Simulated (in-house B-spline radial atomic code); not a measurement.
# Fr⁷⁷⁺: excited configurations

Aim: the energies of several excited configurations of Fr⁷⁷⁺ above a reference configuration, each from its own self-consistent run.

The numbers are computed with in-house B-spline radial atomic code version 1 (Dirac-Hartree-Fock, average of configuration, Fermi nucleus, basis-set limit), except any that are marked as measured or tabulated.

**1. The atom as given**

| Item | Value |
| --- | --- |
| element | francium (Z = 87) |
| charge | +77 |
| electrons | 10 |
| configuration | [He] 2s2 2p6 |
| Hamiltonian | Dirac-Coulomb |
| nucleus | Fermi, rms radius 5.695 fm |

Outer shells as boxes (Hund's rule):

[He] 2s2 2p6
```
[He] core
2s [↑↓]
2p [↑↓][↑↓][↑↓]
```

Settings, as recorded:

```ini
Z = 87
electrons = 10.0
configuration = [He] 2s2 2p6
hamiltonian = dirac
method = hf
spin_polarised = False
nucleus = fermi
rms_radius = 5.6951
mass_number = 223
atomic_mass = 223.019734241
speed_of_light = 137.035999084
```

This reference run was done before. Its total energy is -15956.494681 hartree, and its levels are (the highest eight at most):

| orbital | occupation | energy (eV) | <r> (bohr) |
| --- | --- | --- | --- |
| 1s1/2 | 2 | -109566.9 | 0.01479 |
| 2s1/2 | 2 | -26014.0 | 0.06055 |
| 2p1/2 | 2 | -25391.5 | 0.04936 |
| 2p3/2 | 4 | -22378.4 | 0.05846 |

**2. Configuration [He] 2s1 2p6 6s1**

Changes to the settings of step 1:

```diff
@@ -2,3 +2,3 @@
 electrons = 10.0
-configuration = [He] 2s2 2p6
+configuration = [He] 2s1 2p6 6s1
 hamiltonian = dirac
```

Results of the run (chosen fields of its result record, rounded):

```text
{
  "status": "converged",
  "iterations": 12,
  "energy [hartree]": {"total": -15092.7232735, "kinetic": 18748.2335006, "nuclear": -34557.8481628, "coulomb": 859.276061063, "exact_exchange": -142.384672438},
  "breit [hartree]": {"gaunt": 22.77429, "retardation": -1.940227, "frequency_dependence": -0.6302006},
  "qed [hartree]": {"self_energy": 23.68616, "uehling": -5.525654, "wichmann_kroll": 0.2757923},
  "recoil [hartree]": 0.02646087,
  "total_with_corrections [hartree]": -15054.0566465,
  "orbitals [hartree, bohr; first row names the columns]": [
    ["name", "occ", "eps", "<r>"],
    ["1s1/2", 2.0, -4044.1783, 0.014786],
    ["2s1/2", 1.0, -967.15923, 0.061032],
    ["2p1/2", 2.0, -945.70177, 0.049129],
    ["2p3/2", 4.0, -833.80582, 0.058186],
    ["6s1/2", 1.0, -93.689251, 0.63297]
  ],
  "sum_r [bohr^k]": {"-1": 397.3011, "1": 1.054579, "2": 0.4771142},
  "energy_minus_base [hartree]": 863.771408,
  "energy_minus_base_with_corrections [hartree]": 860.929801
}
```

Run time: 0.34 s. Hardware: 1 thread, shared host.

energy_minus_base is the energy less that of the reference run.

**3. Configuration [He] 2s2 2p5 6d1**

Changes to the settings of step 2:

```diff
@@ -2,3 +2,3 @@
 electrons = 10.0
-configuration = [He] 2s1 2p6 6s1
+configuration = [He] 2s2 2p5 6d1
 hamiltonian = dirac
```

Main fields:

```text
{
  "status": "converged",
  "iterations": 7,
  "energy [hartree]": {"total": -15183.6516469, "kinetic": 19040.6995324, "nuclear": -34930.6556335, "coulomb": 851.490831797, "exact_exchange": -145.186377461},
  "breit [hartree]": {"gaunt": 22.22132, "retardation": -1.790113, "frequency_dependence": -0.5061372},
  "qed [hartree]": {"self_energy": 25.13016, "uehling": -5.885857, "wichmann_kroll": 0.2927344},
  "recoil [hartree]": 0.02837786,
  "total_with_corrections [hartree]": -15144.1611612,
  "orbitals [hartree, bohr; first row names the columns]": [
    ["name", "occ", "eps", "<r>"],
    ["1s1/2", 2.0, -4045.8105, 0.014778],
    ["2s1/2", 2.0, -967.76136, 0.06032],
    ["2p1/2", 1.6667, -947.28361, 0.049107],
    ["2p3/2", 3.3333, -835.52305, 0.058132],
    ["6d3/2", 0.4, -86.857367, 0.63353],
    ["6d5/2", 0.6, -85.962783, 0.64073]
  ],
  "sum_r [bohr^k]": {"-1": 401.5923, "1": 1.063663, "2": 0.4879362},
  "energy_minus_base [hartree]": 772.843035,
  "energy_minus_base_with_corrections [hartree]": 770.825287
}
```

Run time: 0.38 s. Hardware: 1 thread, shared host.

Radial density 4πr²n(r) and radial functions P(r) = rR(r):

| r (bohr) | 4πr²n | 2p3/2 | 6d5/2 |
| --- | --- | --- | --- |
| 0.00133 | 24.09 | 0.0316 | 0.0001 |
| 0.00197 | 39.62 | 0.0648 | 0.0002 |
| 0.00292 | 61.74 | 0.1312 | 0.0006 |
| 0.00431 | 88.49 | 0.2587 | 0.0018 |
| 0.00637 | 113.3 | 0.4969 | 0.0053 |
| 0.00942 | 123.9 | 0.9163 | 0.0153 |
| 0.0139 | 112.3 | 1.5847 | 0.0421 |
| 0.0206 | 93.78 | 2.5192 | 0.1094 |
| 0.0304 | 100.4 | 3.4948 | 0.2546 |
| 0.0450 | 118.2 | 4.0050 | 0.5074 |
| 0.0665 | 86.55 | 3.4559 | 0.7602 |
| 0.0983 | 26.32 | 1.9671 | 0.5958 |
| 0.145 | 2.364 | 0.6110 | -0.3523 |
| 0.215 | 0.7397 | 0.0747 | -0.8543 |
| 0.318 | 0.5774 | 0.0024 | 0.7301 |
| 0.470 | 0.1186 | 0.0000 | 0.3722 |
| 0.694 | 2.660 | 0.0000 | -1.6270 |
| 1.03 | 0.2311 | 0.0000 | -0.4915 |
| 1.52 | 0.0001403 | 0.0000 | -0.0123 |
| 2.24 | 9.247e-10 | 0.0000 | 0.0000 |

On the record's full grid the radial density has clear maxima near r = 0.0094, 0.045, 0.39, 0.69 bohr.

**4. [He] 2s1 2p6 5g1**

Changes to the settings of step 3:

```diff
@@ -2,3 +2,3 @@
 electrons = 10.0
-configuration = [He] 2s2 2p5 6d1
+configuration = [He] 2s1 2p6 5g1
 hamiltonian = dirac
```

Main fields:

```text
{
  "status": "converged",
  "iterations": 7,
  "energy [hartree]": {"total": -15122.8679261, "kinetic": 18765.8052039, "nuclear": -34614.4820939, "coulomb": 868.04104443, "exact_exchange": -142.232080595},
  "breit [hartree]": {"gaunt": 22.72767, "retardation": -1.933965, "frequency_dependence": -0.6309573},
  "qed [hartree]": {"self_energy": 23.63334, "uehling": -5.513512, "wichmann_kroll": 0.2752184},
  "recoil [hartree]": 0.02653984,
  "total_with_corrections [hartree]": -15084.2835967,
  "orbitals [hartree, bohr; first row names the columns]": [
    ["name", "occ", "eps", "<r>"],
    ["1s1/2", 2.0, -4043.3015, 0.014785],
    ["2s1/2", 1.0, -967.67536, 0.060308],
    ["2p1/2", 2.0, -944.70154, 0.049124],
    ["2p3/2", 4.0, -832.77978, 0.058181],
    ["5g7/2", 0.44444, -122.48068, 0.34851],
    ["5g9/2", 0.55556, -122.08056, 0.35045]
  ],
  "sum_r [bohr^k]": {"-1": 397.9519, "1": 0.7704396, "2": 0.1608806},
  "energy_minus_base [hartree]": 833.626755,
  "energy_minus_base_with_corrections [hartree]": 830.702851
}
```

It took 0.38 s on 1 thread, shared host.

**5. Run with [He] 2s2 2p5 3p1**

Changes to the settings of step 4:

```diff
@@ -2,3 +2,3 @@
 electrons = 10.0
-configuration = [He] 2s1 2p6 5g1
+configuration = [He] 2s2 2p5 3p1
 hamiltonian = dirac
```

Main fields:

```text
{
  "status": "converged",
  "iterations": 7,
  "energy [hartree]": {"total": -15467.1560693, "kinetic": 19369.9397437, "nuclear": -35598.566623, "coulomb": 908.086553261, "exact_exchange": -146.61574321},
  "breit [hartree]": {"gaunt": 22.77534, "retardation": -1.885567, "frequency_dependence": -0.5318603},
  "qed [hartree]": {"self_energy": 25.1937, "uehling": -5.889945, "wichmann_kroll": 0.2930195},
  "recoil [hartree]": 0.02847996,
  "total_with_corrections [hartree]": -15427.1728963,
  "orbitals [hartree, bohr; first row names the columns]": [
    ["name", "occ", "eps", "<r>"],
    ["1s1/2", 2.0, -4038.5576, 0.01478],
    ["2s1/2", 2.0, -961.99972, 0.060372],
    ["2p1/2", 1.6667, -941.29855, 0.049145],
    ["2p3/2", 3.3333, -829.77292, 0.058184],
    ["3p1/2", 0.33333, -390.42278, 0.13593],
    ["3p3/2", 0.66667, -359.53364, 0.14919]
  ],
  "sum_r [bohr^k]": {"-1": 409.2694, "1": 0.5709343, "2": 0.05247119},
  "energy_minus_base [hartree]": 489.338612,
  "energy_minus_base_with_corrections [hartree]": 487.813552
}
```

Wall time 0.23 s (1 thread, shared host).

**6. Run with [He] 2s2 2p5 6f1**

Changes to the settings of step 5:

```diff
@@ -2,3 +2,3 @@
 electrons = 10.0
-configuration = [He] 2s2 2p5 3p1
+configuration = [He] 2s2 2p5 6f1
 hamiltonian = dirac
```

Main fields:

```text
{
  "status": "converged",
  "iterations": 7,
  "energy [hartree]": {"total": -15182.6479968, "kinetic": 19038.5528234, "nuclear": -34927.5990893, "coulomb": 851.469030539, "exact_exchange": -145.07076144},
  "breit [hartree]": {"gaunt": 22.20017, "retardation": -1.784761, "frequency_dependence": -0.5060185},
  "qed [hartree]": {"self_energy": 25.12925, "uehling": -5.885963, "wichmann_kroll": 0.2927395},
  "recoil [hartree]": 0.02841158,
  "total_with_corrections [hartree]": -15143.1741675,
  "orbitals [hartree, bohr; first row names the columns]": [
    ["name", "occ", "eps", "<r>"],
    ["1s1/2", 2.0, -4045.8466, 0.014778],
    ["2s1/2", 2.0, -967.73207, 0.060317],
    ["2p1/2", 1.6667, -947.27176, 0.049104],
    ["2p3/2", 3.3333, -835.49679, 0.058128],
    ["6f5/2", 0.42857, -85.543605, 0.60551],
    ["6f7/2", 0.57143, -85.146921, 0.60891]
  ],
  "sum_r [bohr^k]": {"-1": 401.5571, "1": 1.03324, "2": 0.446777},
  "energy_minus_base [hartree]": 773.846685,
  "energy_minus_base_with_corrections [hartree]": 771.81228
}
```

Wall time 0.36 s (1 thread, shared host).

**7. All configurations in order**

| net move | configuration | energy above the reference (eV) | with Breit, QED, recoil (eV) | largest <r> (bohr) |
| --- | --- | --- | --- | --- |
| 2p → 3p | [He] 2s2 2p5 3p1 | 13315.6 | 13274.1 | 0.149 |
| 2p → 6d | [He] 2s2 2p5 6d1 | 21030.1 | 20975.2 | 0.641 |
| 2p → 6f | [He] 2s2 2p5 6f1 | 21057.4 | 21002.1 | 0.609 |
| 2s → 5g | [He] 2s1 2p6 5g1 | 22684.1 | 22604.6 | 0.350 |
| 2s → 6s | [He] 2s1 2p6 6s1 | 23504.4 | 23427.1 | 0.633 |

Quantum defects of the promoted electron, δ = n − ζ/√(−2ε) with ζ = 78 and ε its orbital energy in hartree:

| promotion | δ |
| --- | --- |
| 2p → 3p | 0.132 |
| 2p → 6d | 0.064 |
| 2p → 6f | 0.029 |
| 2s → 5g | 0.012 |
| 2s → 6s | 0.302 |

**Reading.** At the bottom stands 2p → 3p (13315.6 eV), at the top 2s → 6s (23504.4 eV). 1 of them lies more than 2 % above the ionisation threshold that Koopmans' theorem gives (22378.4 eV), where such states can decay by emitting an electron. Of those tabulated, the defect is largest for 6s (0.30) and least for 5g (0.01); at this charge much of the defect is relativistic. Two partly filled shells share a symmetry and can mix in the average, which may lower the energy, for: 2p → 3p; 2s → 6s. These are averages over configurations, without correlation, not spectroscopic levels.
